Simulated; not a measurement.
# PbS (P-6m2): relaxations under a series of pressures, by script

How does PbS (P-6m2) give way under pressure? Aim: relaxations under a series of pressures, for PbS (P-6m2), run from a script.

All numbers are computed with an electronic-structure code, driven from Python. Level of theory: DFT PBEsol, plane waves, PAW.

## 1. Starting point

Symmetry: P-6m2, No. 187, hexagonal system. Conventional cell: a = 4.090 Å, b = 4.090 Å, c = 3.788 Å, α = 90.00°, β = 90.00°, γ = 120.00°. Pb (site symmetry -6m2) has 6 S at 3.03 Å as nearest neighbours. S (site symmetry -6m2) has 6 Pb at 3.03 Å as nearest neighbours.

The script holds or builds the structure itself.

## 2. Script

The input, compress.py:

```python
"""Cell of PbS under pressure."""

import dft as az
import numpy as np
import pandas as pd

FUNCTIONAL = "pbesol"
CUTOFF = 470
OCCUPATIONS = "fermi_dirac"
SMEARING_WIDTH = 0.02

def edges_and_angles(cell):
    cell = np.asarray(cell)
    a, b, c = np.linalg.norm(cell, axis=1)
    cosines = cell[1] @ cell[2] / (b * c), cell[0] @ cell[2] / (a * c), cell[0] @ cell[1] / (a * b)
    return (a, b, c, *np.degrees(np.arccos(cosines)))

system = (
    az.Lattice.of((4.08969769, 0.0, 0.0), (-2.04484884, 3.54178209, 0.0), (0.0, 0.0, 3.788167))
    .atom("Pb", (0.0, 0.0, 0.0))
    .atom("S", (2 / 3, 1 / 3, 0.5))
)

job = (
    system.calculation()
    .functional(FUNCTIONAL)
    .pseudopotentials("paw")
    .basis(CUTOFF)
    .kpoints(6, center="gamma")
    .occupations(OCCUPATIONS, width=SMEARING_WIDTH)
)

# H = F + PV, with 1 GPa A^3 = 1/160.21766 eV
rows = []
for pressure in [-2, 0, 2, 5, 10]:
    done = job.relax(cell=True, pressure=pressure).run(threads=1, backend="cpu")
    cell = done.lattice.cell_ang
    n_atoms = len(done.lattice.sites)
    volume = abs(np.linalg.det(cell)) / n_atoms
    enthalpy = done.report["free_energy_ev"] / n_atoms + pressure * volume / 160.21766
    rows.append((pressure, volume, enthalpy, *edges_and_angles(cell)))
    print(f"{pressure} GPa done: {volume:.4f} A^3/atom")

table = pd.DataFrame(rows, columns=["P_GPa", "V_A3_atom", "H_eV_atom", "a", "b", "c", "alpha", "beta", "gamma"])
print(table.round(4).to_string(index=False))
p, v = np.array([row[0] for row in rows], float), np.array([row[1] for row in rows])
print("mean bulk modulus between rows (GPa):", np.round(-np.diff(p) / np.diff(np.log(v)), 1))
```

## 3. The run

Run with:

```
$ python compress.py
```

Log:

```text
-2 GPa done: 26.8926 A^3/atom
0 GPa done: 25.8526 A^3/atom
2 GPa done: 24.9341 A^3/atom
5 GPa done: 23.8530 A^3/atom
10 GPa done: 22.4271 A^3/atom
 P_GPa  V_A3_atom  H_eV_atom      a      b      c  alpha  beta  gamma
    -2    26.8926 -6320.6733 4.0592 4.0592 3.7693   90.0  90.0  120.0
     0    25.8526 -6320.3443 3.9914 3.9914 3.7477   90.0  90.0  120.0
     2    24.9341 -6320.0276 3.9269 3.9269 3.7341   90.0  90.0  120.0
     5    23.8530 -6319.5714 3.8492 3.8492 3.7179   90.0  90.0  120.0
    10    22.4271 -6318.8503 3.7381 3.7381 3.7066   90.0  90.0  120.0
mean bulk modulus between rows (GPa): [50.7 55.3 67.7 81.1]
```

Run time: 94 s. Hardware: 1 thread of Intel Xeon Platinum 8259CL at 2.50GHz (Skylake/Cascade Lake), shared host; peak memory 0.5 GiB.

## 4. The runs side by side

The 5 runs, in the order started:

| run | pressure asked (GPa) | energy from run 2 (meV/atom) | final volume (Å³/atom) | pressure (GPa) | SCF cycles in all | CPU time (s) |
| --- | --- | --- | --- | --- | --- | --- |
| 1 | -2 | 6.75 | 26.89 | -2.01 | 26 | 16 |
| 2 | 0 | 0.00 | 25.85 | -0.01 | 32 | 19 |
| 3 | 2 | 5.43 | 24.93 | 1.96 | 32 | 17 |
| 4 | 5 | 28.53 | 23.85 | 4.98 | 30 | 19 |
| 5 | 10 | 94.25 | 22.43 | 9.99 | 36 | 22 |

Energies are free energies F = E - TS of the smeared occupations. 

## 5. The relaxation of run 1, step by step

Relaxation path:

```csv
step,energy from step 1 (eV/cell),largest force component (eV/Å),pressure (GPa),volume (Å³)
1,0.0000,0.0000,-2.94,54.87
2,-0.0205,0.0000,-1.68,53.46
3,-0.0168,0.0000,-2.01,53.79
4,-0.0168,0.0000,-2.01,53.79
```

Step 1 is the start. Step 4 repeats the geometry before it on a plane-wave basis chosen anew for that cell, so its energy need not be comparable with the rows above.

«Before» is this run's own start.

|  | before | after | change |
| --- | --- | --- | --- |
| a (Å) | 4.090 | 4.059 | -0.7 % |
| b (Å) | 4.090 | 4.059 | -0.7 % |
| c (Å) | 3.788 | 3.769 | -0.5 % |
| volume (Å³/atom) | 27.44 | 26.89 | -2.0 % |
| shortest distance (Å) | 3.027 | 3.007 | -0.6 % |
| space group (0.01 Å) | P-6m2 | P-6m2 | same |

Forces and stress were held to the start's 12 operations: a distortion of lower symmetry was not tested.

Under a set pressure the enthalpy E + pV is minimised, so E itself may rise.

## 6. Path of the relaxation of run 5

Relaxation path:

```csv
step,E - E(step 1) (eV/cell),largest force component (eV/Å),pressure (GPa),volume (Å³)
1,0.0000,0.0000,-2.94,54.87
2,0.0451,0.0000,6.08,47.48
3,0.2139,0.0000,11.61,44.03
4,0.1536,0.0000,9.82,44.92
5,0.1580,0.0000,10.00,44.85
6,0.1582,0.0000,9.99,44.85
```

Step 1 is the start. Step 6 repeats the geometry before it on a plane-wave basis chosen anew for that cell, so its energy need not be comparable with the rows above.

«Before» is this run's own start.

|  | before | after | change |
| --- | --- | --- | --- |
| a (Å) | 4.090 | 3.738 | -8.6 % |
| b (Å) | 4.090 | 3.738 | -8.6 % |
| c (Å) | 3.788 | 3.707 | -2.2 % |
| volume (Å³/atom) | 27.44 | 22.43 | -18.3 % |
| shortest distance (Å) | 3.027 | 2.845 | -6.0 % |
| space group (0.01 Å) | P-6m2 | P-6m2 | same |

The run keeps the 12 symmetry operations of the start, so it could not have lowered the symmetry.

Under a set pressure the enthalpy E + pV is minimised, so E itself may rise.

## 7. Results

| quantity | value |
| --- | --- |
| bulk modulus between neighbouring pressures | 50.7 to 81.1 GPa |
| runs compared | 5 |
| range of energy | 94.25 meV/atom |

The crystal stiffens as it is compressed. The volume falls from 26.89 Å³ an atom at -2 GPa to 22.43 at 10 GPa, by 16.6 %. Between -2 and 0 GPa, -V dP/dV is about 51 GPa, a mean over that step. In run 1, over 2 moves the cell shrank by 2.0 % in volume under the -2 GPa asked, and the space group stayed P-6m2. In run 5, the volume shrank by 18.3 % over 4 moves under the 10 GPa asked, and the space group stayed P-6m2. At a fixed pressure a relaxation lowers the enthalpy F + PV, while F alone can rise. For a metal this k-point mesh is coarse: on a finer one energies can move by several to tens of meV an atom and pressures by half a GPa or more, differences at one mesh by less. Spin-orbit coupling, which matters for elements this heavy, is left out. The structure comes from a database of computed cells and needn't be a stable or known phase. Symmetry holds the cell in this phase, so another phase that may be stable under pressure is not reached.
